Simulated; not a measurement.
**SrAl2: a listed cell, distorted in several ways**

Aim: see how energy, forces, stress and gap of SrAl2 answer to moves of single atoms, distortions that keep the symmetry. Nothing is relaxed unless a step says so.

Computed with an electronic-structure code (DFT PBEsol, scalar-relativistic, plane waves, PAW, unless a step's input says otherwise).

1 further run of the same task is left out (it didn't finish).

## (1) Starting point

The structure is cubic, space group Fd-3m (No. 227). The conventional cell has a = 8.257 Å, b = 8.257 Å, c = 8.257 Å, α = 90.00°, β = 90.00°, γ = 90.00°. Sr (site symmetry -43m) is surrounded by 12 Al at 3.42 Å and 4 Sr at 3.58 Å. Around Al (site symmetry -3m) lie 6 Al at 2.92 Å.

Structure file:

```xyz
6
Lattice="0.0000 4.1287 4.1287 4.1287 0.0000 4.1287 4.1287 4.1287 0.0000" Properties=species:S:1:pos:R:3 pbc="T T T"
Sr    0.0000    0.0000    0.0000
Sr    2.0644    2.0644    2.0644
Al    5.1609    5.1609    5.1609
Al    5.1609    3.0966    3.0966
Al    3.0966    5.1609    3.0966
Al    3.0966    3.0966    5.1609
```

The structure comes from the Materials Project (structure only).

## (2) Reference: the cell as listed

input.yaml reads:

```yaml
crystal:
  lattice:
    - [0.0, 4.1287469659, 4.1287469659]
    - [4.1287469659, 0.0, 4.1287469659]
    - [4.1287469659, 4.1287469659, 0.0]
  atoms:
    - { symbol: Sr, position: [0.0, 0.0, 0.0] }
    - { symbol: Sr, position: [0.25, 0.25, 0.25] }
    - { symbol: Al, position: [0.625, 0.625, 0.625] }
    - { symbol: Al, position: [0.125, 0.625, 0.625] }
    - { symbol: Al, position: [0.625, 0.125, 0.625] }
    - { symbol: Al, position: [0.625, 0.625, 0.125] }
basis:
  ecutwfc: 420
kpoints:
  mp_grid: { grid: [8, 8, 8] }
hamiltonian:
  xc: pbesol
scf:
  occupations: { method: gaussian, width: 0.1 }
output:
  forces: true
  stress: true
  eigenvalues: true
  populations: true
```

The run is started by

```
$ dft run input.yaml --threads 1 --pin off --max-ram 1331MiB --backend cpu --events-out ev --progress --plain --runs-dir out
```

Standard output, cut to the lines that bear on the results:

```text
Warning: RAYON_NUM_THREADS=1 ignored (pool sized by the plan → 1); use --threads N
[...]
Pseudopotentials: kind: paw
Pseudopotential: Sr, paw, valence charge 10, recommended cutoff 420 eV (normal), Sr.paw
Pseudopotential: Al, paw, valence charge 3, recommended cutoff 420 eV (normal), Al.paw
Functional definition: PBEsol
[...]
Crystal: 6 atoms, lattice volume = 140.762 Å³
Basis set: ecut = 420 eV, 2733 PW (Γ), exchange–correlation on 80×80×80 points (8 copies of the dense FFT grid, shifted against one another)
Bands: 22, of which v1, the nominal top of the filled ones, is band 16 counted from 1 (15 counted from 0)
Symmetry: 48 space group operations
Space group: Fd-3m (ITA 227), of the structure as read, at distance tolerance 5.2e-5 Å
k-points: 29 of 512
[...]
SCF iter   1: F=—  HF=-9084.275850 eV  |F-HF|=—  |Δ(HF+E_count)|=         —  Δρ=1.85e-3  dr2=3.79e-3  ethr=1.77e-3  ⟨swp⟩=10.9  Hψ=4693  notcnv=0
[...]
SCF iter   6: F=-9084.274824 eV  HF=-9084.274824 eV  |F-HF|=1.55e-8  |Δ(HF+E_count)|=   6.81e-8  Δρ=3.82e-6  dr2=2.19e-8  ethr=3.13e-10  ⟨swp⟩=8.9  Hψ=3301  notcnv=0
[...]
SCF converged after 6 iterations
Free energy (F): -9084.274824 eV
[...]
E sigma→0 (E₀):  -9084.268950 eV
Entropy (-TS):   -0.011748 eV (-1.958 meV/atom)
Fermi energy:    7.458833 eV
[...]
--- Forces (eV/Å), atoms counted from 1 ---
  atom   1  Sr     0.00000000     0.00000000     0.00000000
  atom   2  Sr     0.00000000    -0.00000000     0.00000000
  atom   3  Al     0.00000000    -0.00000000    -0.00000000
  atom   4  Al     0.00000000     0.00000000     0.00000000
  atom   5  Al     0.00000000    -0.00000000    -0.00000000
  atom   6  Al     0.00000000    -0.00000000     0.00000000
[...]
--- Stress (GPa, compression-positive) ---
       -1.088719      -0.000000       0.000000
        0.000000      -1.088719      -0.000000
       -0.000000       0.000000      -1.088719
  P = ⅓ Tr σ = -1.0887 GPa (-10.887 kbar)
--- Band table (eV; the first three rows and the last of 29) ---
  k-point 0: bands = ["-27.6046", "-27.5090", "-9.8381", "-9.8381", "-9.8381", "-9.5552", "-9.5552", "-9.5552", "-0.8182", "4.2544", "4.9752", "4.9752", "4.9752", "5.7072", "5.7072", "5.7072", "6.1831", "6.1831", "8.6590", "10.7535", "10.7535", "10.7535"]
[...]
--- Löwdin populations: 6 sites ---
  site symbol       q [e]
     0     Sr      8.3373
     1     Sr      8.3373
     2     Al      3.6615
     3     Al      3.6615
     4     Al      3.6615
     5     Al      3.6615
  spilling = 0.021238 (of n_electrons = 32.000000)
```

It took 8.3 s on 1 thread of an x86-64 CPU, shared host; peak memory 0.52 GiB.

Site by site:

| atom | Löwdin electrons |
| --- | --- |
| Sr1 | 8.34 |
| Sr2 | 8.34 |
| Al3 | 3.66 |
| Al4 | 3.66 |
| Al5 | 3.66 |
| Al6 | 3.66 |

The Löwdin counts miss 0.68 of the 32 electrons, which the atomic orbitals do not span, so they are no charges.

## (3) Variant: ecutrho_ratio 4, mp_grid.grid [12, 12, 12]

input.yaml, as its differences from that of step 2:

```diff
@@ -14,4 +14,5 @@
   ecutwfc: 420
+  ecutrho_ratio: 4
 kpoints:
-  mp_grid: { grid: [8, 8, 8] }
+  mp_grid: { grid: [12, 12, 12] }
 hamiltonian:
@@ -22,4 +23,3 @@
   forces: true
+  eigenvalues: true
   stress: true
-  eigenvalues: true
-  populations: true
```

The run is started by

```
$ dft run input.yaml --threads 1 --pin off --max-ram 1331MiB --backend cpu --events-out ev --progress --plain --runs-dir out
```

Standard output, cut to the lines that bear on the results:

```text
Warning: RAYON_NUM_THREADS=1 ignored (pool sized by the plan → 1); use --threads N
[...]
[... 4 set-up lines as earlier in the session ...]
[...]
Crystal: 6 atoms, lattice volume = 140.762 Å³
Basis set: ecut = 420 eV, 2733 PW (Γ), exchange–correlation on 80×80×80 points (8 copies of the dense FFT grid, shifted against one another)
Bands: 22, of which v1, the nominal top of the filled ones, is band 16 counted from 1 (15 counted from 0)
[... 2 set-up lines as earlier in the session ...]
k-points: 72 of 1728
[...]
SCF iter   1: F=—  HF=-9084.266428 eV  |F-HF|=—  |Δ(HF+E_count)|=         —  Δρ=1.78e-3  dr2=3.40e-3  ethr=1.77e-3  ⟨swp⟩=11.1  Hψ=11749  notcnv=0
[...]
SCF iter   6: F=-9084.265528 eV  HF=-9084.265528 eV  |F-HF|=1.31e-8  |Δ(HF+E_count)|=   5.39e-8  Δρ=2.82e-6  dr2=1.77e-8  ethr=3.13e-10  ⟨swp⟩=8.8  Hψ=8029  notcnv=0
[...]
SCF converged after 6 iterations
Free energy (F): -9084.265528 eV
[...]
E sigma→0 (E₀):  -9084.258449 eV
Entropy (-TS):   -0.014157 eV (-2.359 meV/atom)
Fermi energy:    7.499375 eV
[...]
--- Forces (eV/Å), atoms counted from 1 ---
  atom   1  Sr    -0.00000000     0.00000000    -0.00000000
  atom   2  Sr    -0.00000000     0.00000000    -0.00000000
  atom   3  Al     0.00000000    -0.00000000    -0.00000000
  atom   4  Al     0.00000000     0.00000000    -0.00000000
  atom   5  Al     0.00000000    -0.00000000    -0.00000000
  atom   6  Al     0.00000000    -0.00000000     0.00000000
[...]
--- Stress (GPa, compression-positive) ---
       -1.156821       0.000000       0.000000
        0.000000      -1.156821       0.000000
       -0.000000      -0.000000      -1.156821
  P = ⅓ Tr σ = -1.1568 GPa (-11.568 kbar)
--- Band table (eV; the first three rows and the last of 72) ---
[... band rows left out ...]
[...]
```

It took 16 s on 1 thread of an x86-64 CPU, shared host; peak memory 0.61 GiB.

| run | ending | energy change | pressure (GPa) | gap (eV) | force (eV/Å) | cycles | time |
| --- | --- | --- | --- | --- | --- | --- | --- |
| step 2 | converged | 0 | -1.1 | 0.00 | 0.00 | 6 | 8.3 s |
| variant | converged | +1.5 meV/atom | -1.2 | 0.00 | 0.00 | 6 | 16 s |

Changing the k-point mesh moves the energy by +1.5 meV/atom. The energy is not variational in the mesh, so the sign tells nothing. Cost: 16 s against 8.3 s.

## (4) A change within the space group

Against the listed cell: strain xx, yy, zz, yz, xz, xy = -3.6, -3.6, -3.6, +0.0, +0.0, +0.0 %.

input.yaml, as its differences from that of step 2:

```diff
@@ -2,5 +2,5 @@
   lattice:
-    - [0.0, 4.1287469659, 4.1287469659]
-    - [4.1287469659, 0.0, 4.1287469659]
-    - [4.1287469659, 4.1287469659, 0.0]
+    - [0.0, 3.9806488122, 3.9806488122]
+    - [3.9806488122, 0.0, 3.9806488122]
+    - [3.9806488122, 3.9806488122, 0.0]
   atoms:
@@ -24,2 +24 @@
   eigenvalues: true
-  populations: true
```

The run is started by

```
$ dft run input.yaml --threads 1 --pin off --max-ram 1331MiB --backend cpu --events-out ev --progress --plain --runs-dir out
```

Standard output, cut to the lines that bear on the results:

```text
Warning: RAYON_NUM_THREADS=1 ignored (pool sized by the plan → 1); use --threads N
[...]
[... 4 set-up lines as earlier in the session ...]
[...]
Crystal: 6 atoms, lattice volume = 126.151 Å³
Basis set: ecut = 420 eV, 2445 PW (Γ), exchange–correlation on 80×80×80 points (8 copies of the dense FFT grid, shifted against one another)
Bands: 22, of which v1, the nominal top of the filled ones, is band 16 counted from 1 (15 counted from 0)
[... 1 set-up line as earlier in the session ...]
Space group: Fd-3m (ITA 227), of the structure as read, at distance tolerance 5.0e-5 Å
k-points: 29 of 512
[...]
SCF iter   1: F=—  HF=-9084.108059 eV  |F-HF|=—  |Δ(HF+E_count)|=         —  Δρ=2.04e-3  dr2=5.34e-3  ethr=1.77e-3  ⟨swp⟩=10.7  Hψ=4686  notcnv=0
[...]
SCF iter   6: F=-9084.105868 eV  HF=-9084.105868 eV  |F-HF|=1.24e-9  |Δ(HF+E_count)|=   3.77e-9  Δρ=1.17e-6  dr2=2.27e-9  ethr=1.41e-10  ⟨swp⟩=6.6  Hψ=3178  notcnv=0
[...]
SCF converged after 6 iterations
Free energy (F): -9084.105868 eV
[...]
E sigma→0 (E₀):  -9084.099266 eV
Entropy (-TS):   -0.013204 eV (-2.201 meV/atom)
Fermi energy:    8.553946 eV
[...]
--- Forces (eV/Å), atoms counted from 1 ---
  atom   1  Sr    -0.00000000     0.00000000     0.00000000
  atom   2  Sr    -0.00000000    -0.00000000     0.00000000
  atom   3  Al     0.00000000    -0.00000000    -0.00000000
  atom   4  Al     0.00000000    -0.00000000     0.00000000
  atom   5  Al     0.00000000    -0.00000000    -0.00000000
  atom   6  Al     0.00000000    -0.00000000    -0.00000000
[...]
--- Stress (GPa, compression-positive) ---
        5.368394      -0.000000       0.000000
       -0.000000       5.368394       0.000000
       -0.000000      -0.000000       5.368394
  P = ⅓ Tr σ = 5.3684 GPa (53.684 kbar)
--- Band table (eV; the first three rows and the last of 29) ---
[... band rows left out ...]
[...]
```

Wall time 6.2 s (1 thread of an x86-64 CPU, shared host); peak memory 0.52 GiB.

## (5) A distortion that keeps the symmetry

What differs from the listed cell: strain xx, yy, zz, yz, xz, xy = -3.6, -3.6, -3.6, +0.0, +0.0, +0.0 %.

input.yaml, as its differences from that of step 4:

```diff
@@ -2,5 +2,5 @@
   lattice:
-    - [0.0, 3.9806488122, 3.9806488122]
-    - [3.9806488122, 0.0, 3.9806488122]
-    - [3.9806488122, 3.9806488122, 0.0]
+    - [0.0, 3.9811855493, 3.9811855493]
+    - [3.9811855493, 0.0, 3.9811855493]
+    - [3.9811855493, 3.9811855493, 0.0]
   atoms:
@@ -24 +24,6 @@
   eigenvalues: true
+  populations: true
+  write_density: true
+  write_potential: true
+  elf: true
+  volumetric_format: npy
```

The run is started by

```
$ dft run input.yaml --threads 1 --pin off --max-ram 1331MiB --backend cpu --events-out ev --progress --plain --runs-dir out
```

Standard output, cut to the lines that bear on the results:

```text
Warning: RAYON_NUM_THREADS=1 ignored (pool sized by the plan → 1); use --threads N
[...]
[... 4 set-up lines as earlier in the session ...]
[...]
Crystal: 6 atoms, lattice volume = 126.202 Å³
Basis set: ecut = 420 eV, 2445 PW (Γ), exchange–correlation on 80×80×80 points (8 copies of the dense FFT grid, shifted against one another)
Bands: 22, of which v1, the nominal top of the filled ones, is band 16 counted from 1 (15 counted from 0)
[... 2 set-up lines as earlier in the session ...]
k-points: 29 of 512
[...]
SCF iter   1: F=—  HF=-9084.109752 eV  |F-HF|=—  |Δ(HF+E_count)|=         —  Δρ=2.04e-3  dr2=5.33e-3  ethr=1.77e-3  ⟨swp⟩=10.7  Hψ=4694  notcnv=0
[...]
E sigma→0 (E₀):  -9084.100958 eV
Entropy (-TS):   -0.013209 eV (-2.202 meV/atom)
Fermi energy:    8.549690 eV
[...]
--- Forces (eV/Å), atoms counted from 1 ---
  atom   1  Sr    -0.00000000     0.00000000     0.00000000
  atom   2  Sr    -0.00000000     0.00000000     0.00000000
  atom   3  Al     0.00000000     0.00000000    -0.00000000
  atom   4  Al     0.00000000     0.00000000     0.00000000
  atom   5  Al     0.00000000    -0.00000000     0.00000000
  atom   6  Al     0.00000000     0.00000000     0.00000000
[...]
--- Stress (GPa, compression-positive) ---
        5.339176      -0.000000       0.000000
       -0.000000       5.339176      -0.000000
        0.000000       0.000000       5.339176
  P = ⅓ Tr σ = 5.3392 GPa (53.392 kbar)
--- Band table (eV; the first three rows and the last of 29) ---
[... band rows left out ...]
[...]
--- Löwdin populations: 6 sites ---
  site symbol       q [e]
     0     Sr      8.2963
     1     Sr      8.2963
     2     Al      3.6727
     3     Al      3.6727
     4     Al      3.6727
     5     Al      3.6727
  spilling = 0.022395 (of n_electrons = 32.000000)
```

Run time: 8.3 s. Hardware: 1 thread of an x86-64 CPU, shared host; peak memory 0.51 GiB.

Site by site:

| atom | Löwdin electrons |
| --- | --- |
| Sr1 | 8.30 |
| Sr2 | 8.30 |
| Al3 | 3.67 |
| Al4 | 3.67 |
| Al5 | 3.67 |
| Al6 | 3.67 |

The Löwdin counts miss 0.72 of the 32 electrons, which the atomic orbitals do not span, so they are no charges.

Axes a, b and c in the maps are those of this run's conventional cell (a, b, c = 7.962, 7.962, 7.962 Å).

Density in a lattice plane of the grid's cell (edges 7.96 and 7.96 Å, at 0.125 of the third edge), which holds Al.

Ten even steps from ' ' (0.07 e/Å³) to '@' (0.64 e/Å³):
```
**==::..  ..::::......::::::........        ::==
::....  ....::..      ..::......              ..
      ......::..      ..::....  ....::..        
  ........::::::......::::..  ..::++**==::      
....::::::::::::::::::....    ..--##@@##--..    
::::......::::::........        ::==**++::..  ..
::..      ..::......              ..::....  ....
::..      ..::....  ....::..              ......
::::......::::..  ..::==**==::        ........::
::::::::::....    ..--##@@##--..    ....::::::::
::::........        ::==**==::..  ..::::......::
::......              ..::....  ....::..      ..
::....  ....::..              ......::..      ..
::..  ..::++**==::        ........::::::......::
..    ..--##@@##--..    ....::::::::::::::::::..
        ::==**++::..  ..::::......::::::........
          ..::....  ....::..      ..::......    
::..              ......::..      ..::....  ....
**==::        ........::::::......::::..  ..::==
@@##--..    ....::::::::::::::::::....    ..--##
```
Columns run along the first of these edges and rows up along the second, over one cell in 24 and 20 even steps from the bottom left corner. Atoms in the plane (fractional): Al at (0.12, 0.63), Al at (0.63, 0.12), Al at (0.38, 0.88), Al at (0.88, 0.38).

ELF in the same plane.

Ten even steps from ' ' (0.03) to '@' (0.69):
```
##++::..--##@@%%--..--%%@@@@%%%%##**==::    ::**
::....::++%%@@==  ::  ==@@%%##++::....        ..
....--==##%%@@==  ::  ==@@%%++::  ..::..        
==**##%%%%@@@@%%--::==%%@@##--....++**++::    ::
%%@@@@@@@@@@@@@@@@@@@@@@%%++..  --##@@##--  ..++
@@%%==::--%%@@@@%%%%##**==::    ::++**++....--##
@@==  ::  ==@@%%##==--....        ..::..  ::++%%
@@==  ::  ==@@%%++::....::..        ....::++##%%
@@%%--..--%%@@##--..::++##**::    ::==**##%%%%@@
@@@@@@@@@@@@%%++..  --%%@@##--  ..++%%@@@@@@@@@@
@@@@%%%%##**==::    ::**##++::..--##@@%%--..--%%
@@%%##++::....        ..::....::++%%@@==  ::  ==
@@%%++::  ..::..        ....--==##%%@@==  ::  ==
@@##--....++**++::    ::==**##%%%%@@@@%%--::==%%
%%++..  --##@@##--  ..++%%@@@@@@@@@@@@@@@@@@@@@@
==::    ::++**++....--##@@%%==::--%%@@@@%%%%##**
..        ..::..  ::++%%@@==  ::  ==@@%%##==--..
::..        ....::++##%%@@==  ::  ==@@%%++::....
##**::    ::==**##%%%%@@@@%%--..--%%@@##--..::++
@@##--  ..++%%@@@@@@@@@@@@@@@@@@@@@@%%++..  --%%
```
Columns run along the first of these edges and rows up along the second, over one cell in 24 and 20 even steps from the bottom left corner. Atoms in the plane (fractional): Al at (0.12, 0.63), Al at (0.63, 0.12), Al at (0.38, 0.88), Al at (0.88, 0.38).

Both are smooth fields of the valence electrons: close to the nuclei they are not physical.

Outside the cores ELF peaks at 0.77 beside Al, off the lines to its neighbours, 1.3 Å from Al.

(Part 1 of 2 ends here.)
